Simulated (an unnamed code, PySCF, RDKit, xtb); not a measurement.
# C6H14S: ranking a sample of isomers, part 2 of 2

A sample of isomers of C6H14S is drawn. Aim: find which of them has the lowest free energy at 298.15 K, then its properties. The sample is small against all isomers, and the most stable one of this formula need not be in it.

xtb, the unnamed code and PySCF; isolated molecules. The steps go on from the part before.

## 11. c371a at CCSD(T)/def2-SVP

input.yaml

```yaml
crystal:
  periodic: [false, false, false]
  atoms:
    - {symbol: C, position_ang: [-1.780311, 0.394777, 1.340286]}
    - {symbol: C, position_ang: [-1.284264, -0.252150, 0.040841]}
    - {symbol: C, position_ang: [-2.385465, -0.185887, -1.025328]}
    - {symbol: C, position_ang: [0.092553, 0.306821, -0.445054]}
    - {symbol: C, position_ang: [1.140807, 0.247168, 0.678920]}
    - {symbol: C, position_ang: [0.618440, -0.474290, -1.657146]}
    - {symbol: S, position_ang: [-0.015408, 2.122493, -0.883043]}
    - {symbol: H, position_ang: [-1.102753, 0.207987, 2.195639]}
    - {symbol: H, position_ang: [-1.874564, 1.492727, 1.208304]}
    - {symbol: H, position_ang: [-2.776967, -0.004923, 1.615187]}
    - {symbol: H, position_ang: [-1.084733, -1.330502, 0.249717]}
    - {symbol: H, position_ang: [-3.308827, -0.674520, -0.654894]}
    - {symbol: H, position_ang: [-2.640069, 0.868821, -1.258751]}
    - {symbol: H, position_ang: [-2.102070, -0.690879, -1.969515]}
    - {symbol: H, position_ang: [0.888437, 0.914441, 1.525388]}
    - {symbol: H, position_ang: [1.210782, -0.789421, 1.070448]}
    - {symbol: H, position_ang: [2.138295, 0.542166, 0.298372]}
    - {symbol: H, position_ang: [-0.059654, -0.405399, -2.529780]}
    - {symbol: H, position_ang: [0.727700, -1.549839, -1.398238]}
    - {symbol: H, position_ang: [1.608293, -0.088100, -1.968318]}
    - {symbol: H, position_ang: [-0.702295, 1.964786, -2.048657]}
basis:
  gaussian:
    orbitals: def2-SVP
total_charge: 0
magnetization:
  spin_polarized: false
correlation:
  method: ccsd_t
  frozen_orbitals: {H: 0, S: 5, C: 1}
```

Command:

```console
dft run input.yaml --threads 4 --pin off --max-ram 8700MiB --events-out events.jsonl --progress --plain --runs-dir runs
```

Log (excerpt; [...] marks lines left out):

```text
Warning: RAYON_NUM_THREADS=4 ignored (pool sized by the plan → 4); use --threads N
Functional definition: HF
  name "HF"
[...]
1770 factors; integrals over basis functions are off by at most 1.3e-3 eV
[...]
mean field -17213.76680648 eV, -632.5942622279 hartree, gradient 2.0e-6 eV, S^2 0.000000; 0 other end points of the search recorded, 0 dependent functions left out
11 core orbitals not correlated: weight in the atoms' cores, before any rotation towards them, 1.000 or more for the frozen orbitals, at most 0.000 for the correlated occupied ones
reference -17213.76680648 eV, -632.5942622279 hartree; 22, 22 occupied and 139, 139 virtual orbitals, 1770 factors
second order -27.70506109 eV of doubles, -0.00000000 eV of singles
cycle   1  -29.34176100 eV  change    -1.6e0 eV  update   1.1e-1
[...]
cycle   8  -30.24855763 eV  change   -1.1e-5 eV  update   2.7e-5
perturbative correction -0.97210024 eV, -0.0357240248 hartree
Total energy: -17244.98746435 eV, -633.7416002424 hartree
```

It took 48 s on 4 threads of AMD EPYC 7R43 (Zen 3), shared host; peak memory 2.2 GiB.

## 12. Free energies and the winner

Energies in kcal/mol from c873a; G adds the thermal terms to the CCSD(T)/def2-SVP + MP2/def2-TZVPP - MP2/def2-SVP energy. The columns left of the relaxed level are at the tight-binding geometries.

```tsv
label	SMILES	spin	GFN2-xTB	HF/STO-3G	r2SCAN-D4/def2-SVP	PBE-D3(BJ)/def2-SVP	HF/def2-SVP	MP2/def2-SVP	CCSD(T)/def2-SVP + MP2/def2-TZVPP - MP2/def2-SVP	G	share at equilibrium	T1
c873a	CCCC(C)(C)S	singlet	0.0	0.0	0.0	0.0	0.0	0.0	0.0	0.0	45.0 %	0.008
c371a	CC(C)C(C)(C)S	singlet	0.3	2.3	0.1	0.2	2.6	-0.5	-0.4	0.1	39.1 %	0.008
c242a	CC(C)(C)CCS	singlet	-0.1	-1.1	2.1	2.0	0.9	1.7	0.6	0.8	12.6 %	0.008
c176a	CC[C@H](S)C(C)C	singlet	1.4	0.5	1.7	0.9	1.4	1.9	1.7	1.8	2.1 %	0.008
c394a	CC(C)[C@H](C)CS	singlet	2.1	0.9	2.5	1.9	2.9	2.9	2.0	2.6	0.6 %	0.008
c338a	CC(C)SC(C)C	singlet	3.4	-3.7	2.0	1.3	2.1	3.5	1.5	2.6	0.5 %	0.008
c047b	CC(C)CCCS	singlet	2.0	-1.6	3.4	2.7	0.6	4.2	2.9	3.3	0.2 %	0.007
```

Lowest found: c873a, `CCCC(C)(C)S`, a singlet. Some bond lengths: C1–C2 1.530 Å, C2–C3 1.530 Å, C3–C4 1.545 Å, C4–C5 1.533 Å, C4–C6 1.536 Å, C4–S7 1.870 Å, C1–H8 1.109 Å, C1–H9 1.110 Å, C1–H10 1.110 Å, C2–H11 1.112 Å, C2–H12 1.111 Å, C3–H13 1.115 Å, C3–H14 1.112 Å, C5–H15 1.112 Å, C5–H16 1.108 Å, C5–H17 1.107 Å. Some angles: C1–C2–C3 112.6°, C2–C3–C4 117.3°, C3–C4–C5 112.3°, C3–C4–C6 109.2°, C3–C4–S7 110.9°, C5–C4–C6 110.1°, C5–C4–S7 109.7°, C6–C4–S7 104.4°, C1–C2–H11 109.4°, C1–C2–H12 109.5°.

```xyz
21

C    -0.7843    2.8052   -1.2598
C    -0.9992    1.4131   -0.6633
C     0.2607    0.8574    0.0033
C     0.1656   -0.5462    0.6412
C    -0.8721   -0.6037    1.7686
C     1.5474   -0.9530    1.1759
S    -0.2318   -1.8405   -0.6493
H    -1.7035    3.1878   -1.7471
H     0.0203    2.7947   -2.0245
H    -0.4881    3.5392   -0.4812
H    -1.8341    1.4509    0.0697
H    -1.3180    0.7116   -1.4643
H     0.5863    1.5609    0.8052
H     1.0840    0.8394   -0.7434
H    -0.6155    0.1336    2.5600
H    -1.8924   -0.3671    1.4068
H    -0.9002   -1.6118    2.2259
H     1.5187   -1.9589    1.6398
H     1.8800   -0.2244    1.9441
H     2.3056   -0.9627    0.3667
H    -1.5374   -1.4947   -0.8258
```

## 13. Density, orbitals and dipole (PBE0/def2-SVPD)

input.yaml

```yaml
basis:
  gaussian:
    orbitals: def2-SVPD
crystal:
  periodic: [false, false, false]
  atoms:
    - {symbol: C, position_ang: [-0.784250, 2.805167, -1.259752]}
    - {symbol: C, position_ang: [-0.999194, 1.413113, -0.663303]}
    - {symbol: C, position_ang: [0.260680, 0.857424, 0.003305]}
    - {symbol: C, position_ang: [0.165623, -0.546233, 0.641198]}
    - {symbol: C, position_ang: [-0.872131, -0.603665, 1.768624]}
    - {symbol: C, position_ang: [1.547402, -0.952966, 1.175866]}
    - {symbol: S, position_ang: [-0.231796, -1.840541, -0.649312]}
    - {symbol: H, position_ang: [-1.703458, 3.187827, -1.747090]}
    - {symbol: H, position_ang: [0.020315, 2.794691, -2.024464]}
    - {symbol: H, position_ang: [-0.488066, 3.539163, -0.481175]}
    - {symbol: H, position_ang: [-1.834123, 1.450903, 0.069707]}
    - {symbol: H, position_ang: [-1.317975, 0.711610, -1.464286]}
    - {symbol: H, position_ang: [0.586313, 1.560943, 0.805168]}
    - {symbol: H, position_ang: [1.083989, 0.839356, -0.743372]}
    - {symbol: H, position_ang: [-0.615487, 0.133648, 2.559956]}
    - {symbol: H, position_ang: [-1.892426, -0.367077, 1.406800]}
    - {symbol: H, position_ang: [-0.900165, -1.611755, 2.225940]}
    - {symbol: H, position_ang: [1.518743, -1.958856, 1.639808]}
    - {symbol: H, position_ang: [1.879957, -0.224366, 1.944099]}
    - {symbol: H, position_ang: [2.305638, -0.962701, 0.366748]}
    - {symbol: H, position_ang: [-1.537382, -1.494726, -0.825831]}
total_charge: 0
hamiltonian:
  xc: {name: PBE0}
output:
  forces: true
  orbitals: {seedname: orbitals}
```

Command:

```console
dft run input.yaml --threads 4 --pin off --max-ram 8700MiB --events-out events.jsonl --progress --plain --runs-dir runs
```

Log (excerpt; [...] marks lines left out):

```text
Warning: RAYON_NUM_THREADS=4 ignored (pool sized by the plan → 4); use --threads N
Functional definition: PBE0
  name "PBE0"
[...]
2185 factors; their error is unknown
[...]
mean field -17267.30361726 eV, -634.5617037355 hartree, gradient 3.2e-5 eV, S^2 0.000000; 0 other end points of the search recorded, 0 dependent functions left out
[...]
reference -17267.30366694 eV, -634.5617055613 hartree; 33, 33 occupied and 226, 226 virtual orbitals, 2185 factors
[...]
Atom 16 at    -0.900165    -1.611755     2.225940 Å, force     0.019828     0.296614    -0.142606 eV/Å
Atom 17 at     1.518743    -1.958856     1.639808 Å, force    -0.003544     0.295627    -0.138249 eV/Å
Atom 18 at     1.879957    -0.224366     1.944099 Å, force    -0.103372    -0.204516    -0.212732 eV/Å
Atom 19 at     2.305638    -0.962701     0.366748 Å, force    -0.225653    -0.002540     0.225783 eV/Å
Atom 20 at    -1.537382    -1.494726    -0.825831 Å, force     0.302456    -0.121331     0.003363 eV/Å
Dipole moment:    -0.063354     0.293354     0.219645 e Å
```

Run time: 7.2 s. Hardware: 4 threads of AMD EPYC 7R43 (Zen 3), shared host; peak memory 1.1 GiB.

## 14. Electronic excitations (TD-PBE0/def2-SVPD)

An in-house driver calls PySCF's response routines at TD-PBE0/def2-SVPD; it has no typed input.

Log:

```text
coarse grid: 16824 points
cycle   1  E = -634.4399473091  dE =  2.179e-01  |g| = 4.046e-01  |ddm| = 7.779e+00
cycle   2  E = -634.4359695770  dE =  3.978e-03  |g| = 4.420e-01  |ddm| = 1.644e+00
cycle   3  E = -634.4887696074  dE = -5.280e-02  |g| = 2.465e-02  |ddm| = 8.784e-01
cycle   4  E = -634.4888532203  dE = -8.361e-05  |g| = 1.827e-02  |ddm| = 1.113e-01
cycle   5  E = -634.4889450102  dE = -9.179e-05  |g| = 4.518e-03  |ddm| = 4.786e-02
cycle   6  E = -634.4889497094  dE = -4.699e-06  |g| = 1.218e-03  |ddm| = 1.161e-02
final grid: 154208 points
cycle   7  E = -634.5617854360  dE = -7.101e-05  |g| = 8.963e-03  |ddm| = 2.621e-01
cycle   8  E = -634.5617754099  dE =  1.003e-05  |g| = 1.077e-02  |ddm| = 4.515e-02
cycle   9  E = -634.5618067677  dE = -3.136e-05  |g| = 1.077e-03  |ddm| = 2.129e-02
cycle  10  E = -634.5618070623  dE = -2.946e-07  |g| = 3.446e-04  |ddm| = 3.508e-03
cycle  11  E = -634.5618070906  dE = -2.830e-08  |g| = 6.623e-05  |ddm| = 8.686e-04
cycle  12  E = -634.5618070917  dE = -1.119e-09  |g| = 2.044e-05  |ddm| = 2.688e-04
cycle  13  E = -634.5618070919  dE = -1.055e-10  |g| = 4.109e-06  |ddm| = 5.679e-05
converged SCF energy = -634.5618070919

Static polarisability (au): isotropic 98.056, principal 89.451 98.300 106.418

Singlet excitations
state   eV       nm        f      main configurations
  1   5.4963    225.6   0.00313   H->L 0.51, H->L+1 0.45
  2   5.9871    207.1   0.03622   H->L+1 0.50, H->L 0.41
  3   6.7136    184.7   0.01289   H->L+2 0.81, H->L+3 0.09
  4   6.9992    177.1   0.00137   H->L+3 0.81
  5   7.1768    172.8   0.00769   H->L+4 0.90
  6   7.5732    163.7   0.05599   H->L+5 0.90
  7   7.7399    160.2   0.06280   H->L+6 0.85
  8   7.8550    157.8   0.02251   H->L+7 0.70, H-1->L 0.19

Triplet excitations (Tamm-Dancoff, eV): 4.9927 5.5645 6.5265
```

The roots found:

```tsv
excited state	energy (eV)	strength
1	5.496	0.0031
2	5.987	0.0362
3	6.714	0.0129
4	6.999	0.0014
5	7.177	0.0077
6	7.573	0.0560
7	7.740	0.0628
8	7.855	0.0225
```

## 15. NMR shieldings (GIAO PBE0/pcSseg-1)

An in-house driver calls PySCF's response routines at GIAO PBE0/pcSseg-1; it has no typed input.

Log:

```text
coarse grid: 16824 points
cycle   1  E = -634.6850266179  dE =  2.824e-01  |g| = 4.244e-01  |ddm| = 3.804e+00
cycle   2  E = -634.6812660773  dE =  3.761e-03  |g| = 4.624e-01  |ddm| = 8.404e-01
cycle   3  E = -634.7371396153  dE = -5.587e-02  |g| = 2.562e-02  |ddm| = 4.141e-01
cycle   4  E = -634.7372416555  dE = -1.020e-04  |g| = 1.732e-02  |ddm| = 6.037e-02
cycle   5  E = -634.7373198247  dE = -7.817e-05  |g| = 3.987e-03  |ddm| = 2.547e-02
cycle   6  E = -634.7373227880  dE = -2.963e-06  |g| = 1.554e-03  |ddm| = 4.513e-03
final grid: 154208 points
cycle   7  E = -634.7840027041  dE = -5.815e-05  |g| = 9.023e-03  |ddm| = 4.006e-02
cycle   8  E = -634.7839932968  dE =  9.407e-06  |g| = 1.080e-02  |ddm| = 1.777e-02
cycle   9  E = -634.7840235309  dE = -3.023e-05  |g| = 9.659e-04  |ddm| = 1.084e-02
cycle  10  E = -634.7840237540  dE = -2.231e-07  |g| = 3.174e-04  |ddm| = 1.493e-03
cycle  11  E = -634.7840237774  dE = -2.344e-08  |g| = 5.471e-05  |ddm| = 2.826e-04
cycle  12  E = -634.7840237781  dE = -7.010e-10  |g| = 1.810e-05  |ddm| = 8.070e-05
converged SCF energy = -634.7840237781

GIAO shielding tensors (ppm)
atom      isotropic    diamagn.    paramagn.     s11        s22        s33       span
  0 C      166.607     243.606     -76.999    155.664    159.409    184.747     29.083
  1 C      161.503     248.053     -86.550    152.696    163.295    168.517     15.821
  2 C      131.524     250.420    -118.896    114.046    120.109    160.417     46.371
  3 C      132.655     246.482    -113.827    116.337    128.304    153.324     36.987
  4 C      148.820     248.022     -99.202    124.248    140.798    181.413     57.164
  5 C      149.633     247.684     -98.051    129.047    136.131    183.721     54.674
  6 S      489.219    1057.838    -568.619    298.688    440.876    728.093    429.404
  7 H       29.763      26.267       3.495     25.024     26.989     37.275     12.251
  8 H       30.105      28.132       1.973     25.745     28.350     36.219     10.474
  9 H       30.126      27.871       2.255     25.651     28.293     36.433     10.782
 10 H       29.843      32.252      -2.409     24.068     31.452     34.009      9.940
 11 H       29.541      32.470      -2.928     23.569     31.305     33.750     10.181
 12 H       29.815      34.182      -4.367     25.378     30.245     33.824      8.446
 13 H       29.666      33.723      -4.057     25.352     30.485     33.161      7.809
 14 H       30.083      30.934      -0.851     26.234     26.905     37.110     10.876
 15 H       29.596      31.592      -1.996     25.728     28.651     34.410      8.682
 16 H       29.493      30.478      -0.984     25.994     27.365     35.121      9.127
 17 H       29.558      30.262      -0.704     25.524     27.231     35.921     10.397
 18 H       29.898      30.538      -0.640     26.089     27.353     36.252     10.163
 19 H       29.676      30.475      -0.799     26.026     27.273     35.729      9.704
 20 H       29.081      31.750      -2.669     22.600     27.987     36.655     14.055
```

Isotropic shieldings, averaged over atoms that the bond graph makes equivalent (absolute, not shifts):

```tsv
atoms	shielding (ppm)
C1	166.6
C2	161.5
C3	131.5
C4	132.7
C5, C6	149.2
S7	489.2
H8, H9, H10	30.00
H11, H12	29.69
H13, H14	29.74
H15, H16, H17, H18, H19, H20	29.72
H21	29.08
```

## 16. The cation at the same geometry (PBE0/def2-SVPD)

input.yaml, as its differences from that of step 13:

```diff
@@ -1,4 +1,3 @@
 basis:
-  gaussian:
-    orbitals: def2-SVPD
+  gaussian: {orbitals: def2-SVPD}
 crystal:
@@ -27,7 +26,4 @@
     - {symbol: H, position_ang: [-1.537382, -1.494726, -0.825831]}
-total_charge: 0
-hamiltonian:
-  xc: {name: PBE0}
-output:
-  forces: true
-  orbitals: {seedname: orbitals}
+total_charge: 1
+magnetization: {spin_polarized: true, initial_magnetization: 1}
+hamiltonian: {xc: {name: PBE0}}
```

Command:

```console
dft run input.yaml --threads 4 --pin off --max-ram 8700MiB --events-out events.jsonl --progress --plain --runs-dir runs
```

Log (excerpt; [...] marks lines left out):

```text
Warning: RAYON_NUM_THREADS=4 ignored (pool sized by the plan → 4); use --threads N
[... 2 set-up lines as earlier in the session ...]
[...]
2185 factors; their error is unknown
[...]
mean field -17258.46080351 eV, -634.2367363240 hartree, gradient 8.8e-5 eV, S^2 0.755017; 0 other end points of the search recorded, 0 dependent functions left out
reference -17258.46085317 eV, -634.2367381491 hartree; 33, 32 occupied and 226, 227 virtual orbitals, 2185 factors
Total energy: -17258.46085317 eV, -634.2367381491 hartree
```

Wall time 9.9 s (4 threads of AMD EPYC 7R43 (Zen 3), shared host); peak memory 1.3 GiB.

Difference from the parent: 8.84 eV.

## 17. The anion at the same geometry (PBE0/def2-SVPD)

input.yaml, as its differences from that of step 16:

```diff
@@ -1,3 +1 @@
-basis:
-  gaussian: {orbitals: def2-SVPD}
 crystal:
@@ -26,4 +24,7 @@
     - {symbol: H, position_ang: [-1.537382, -1.494726, -0.825831]}
-total_charge: 1
+basis:
+  gaussian: {orbitals: def2-SVPD}
+total_charge: -1
 magnetization: {spin_polarized: true, initial_magnetization: 1}
-hamiltonian: {xc: {name: PBE0}}
+scf: {lower_state_search: off}
+hamiltonian: {xc: pbe0}
```

Command:

```console
dft run input.yaml --threads 4 --pin off --max-ram 8700MiB --events-out events.jsonl --progress --plain --runs-dir runs
```

Log (excerpt; [...] marks lines left out):

```text
Warning: RAYON_NUM_THREADS=4 ignored (pool sized by the plan → 4); use --threads N
[... 2 set-up lines as earlier in the session ...]
[...]
2185 factors; their error is unknown
[...]
mean field -17265.89243954 eV, -634.5098439110 hartree, gradient 2.5e-6 eV, S^2 0.750427; 0 other end points of the search recorded, 0 dependent functions left out
reference -17265.89249030 eV, -634.5098457763 hartree; 34, 33 occupied and 225, 226 virtual orbitals, 2185 factors
Total energy: -17265.89249030 eV, -634.5098457763 hartree
Checks for a lower state left out: stability, starts, cluster_reference, orbital_swaps, neighbouring_geometries, increment
```

Run time: 10 s. Hardware: 4 threads of AMD EPYC 7R43 (Zen 3), shared host; peak memory 1.1 GiB.

Parent less the species with the added electron: -1.41 eV. The extra electron isn't bound at this geometry, so the number measures the basis, not the molecule.

## 18. The triplet at the same geometry (PBE0/def2-SVPD)

input.yaml, as its differences from that of step 17:

```diff
@@ -25,6 +25,8 @@
 basis:
-  gaussian: {orbitals: def2-SVPD}
-total_charge: -1
-magnetization: {spin_polarized: true, initial_magnetization: 1}
-scf: {lower_state_search: off}
-hamiltonian: {xc: pbe0}
+  gaussian:
+    orbitals: def2-SVPD
+magnetization:
+  spin_polarized: true
+  initial_magnetization: 2
+hamiltonian:
+  xc: {name: PBE0}
```

Command:

```console
dft run input.yaml --threads 4 --pin off --max-ram 8700MiB --events-out events.jsonl --progress --plain --runs-dir runs
```

Log (excerpt; [...] marks lines left out):

```text
Warning: RAYON_NUM_THREADS=4 ignored (pool sized by the plan → 4); use --threads N
[... 2 set-up lines as earlier in the session ...]
[...]
2185 factors; their error is unknown
[...]
mean field -17262.24399776 eV, -634.3757661484 hartree, gradient 2.1e-5 eV, S^2 2.005349; 2 other end points of the search recorded, 0 dependent functions left out
reference -17262.24405094 eV, -634.3757681028 hartree; 34, 32 occupied and 225, 227 virtual orbitals, 2185 factors
Total energy: -17262.24405094 eV, -634.3757681028 hartree
```

Wall time 15 s (4 threads of AMD EPYC 7R43 (Zen 3), shared host); peak memory 1.3 GiB.

It lies 5.06 eV above the singlet.

## 19. Summary of results

This closing draws on all 2 parts.

```
                                           quantity                                                                     value
                             lowest structure found                                                      CCCC(C)(C)S, singlet
                                      next finalist                          CC(C)C(C)(C)S, singlet, 0.1 kcal/mol higher in G
          share at equilibrium, among the finalists                                                                    45.0 %
                                             funnel  53 starts, 53 minima at GFN2-xTB, 18 screening runs, 7 relaxed, 7 ranked
                     dipole moment (PBE0/def2-SVPD)                                                                    1.79 D
                       HOMO energy (PBE0/def2-SVPD)                                                                  -6.75 eV
                       LUMO energy (PBE0/def2-SVPD)                                                                   0.35 eV
                     HOMO–LUMO gap (PBE0/def2-SVPD)                                                                   7.10 eV
              lowest excitation (TD-PBE0/def2-SVPD)                                                       5.50 eV (f = 0.003)
       strongest of the states computed, same level                                                       7.74 eV (f = 0.063)
lowest triplet excitation, same level, Tamm-Dancoff                                                                   4.99 eV
                         vertical ionisation energy                                                                   8.84 eV
                         vertical electron affinity                        -1.41 eV (unbound: the value depends on the basis)
                      vertical triplet less singlet                                                                  +5.06 eV
```

The search ends on `CCCC(C)(C)S`. Its margin of 0.1 kcal/mol is inside the likely error of CCSD(T)/def2-SVP + MP2/def2-TZVPP - MP2/def2-SVP with harmonic terms (about 1.5 kcal/mol), so the order of the first two is not settled. The thermal terms turn the order: in electronic energy alone `CC(C)C(C)(C)S` is lowest. They come from GFN2-xTB, so the order rests on a rough term. r2SCAN-D4/def2-SVP, PBE-D3(BJ)/def2-SVP and HF/def2-SVP already put its bonding pattern lowest among the structures in one piece; GFN2-xTB favours the singlet CC(C)C(C)(C)S (c371b, not a finalist); HF/STO-3G favours the singlet CC(C)SC(C)C; MP2/def2-SVP favours the singlet CC(C)C(C)(C)S. 37 minima inside the window were never screened. Measured heats of formation are -148.3 kJ/mol (298.15 K; CRC Handbook of Chemistry and Physics) for c873a and -147.9 kJ/mol (298.15 K; CRC Handbook of Chemistry and Physics) for c371a: a difference of +0.4 kJ/mol, against -2.1 calculated. The search is not exhaustive (a finite list of starts, one conformer a finalist), so a lower isomer can't be ruled out. The lowest isomer need not be the one that is made and kept in a bottle, which depends on barriers.
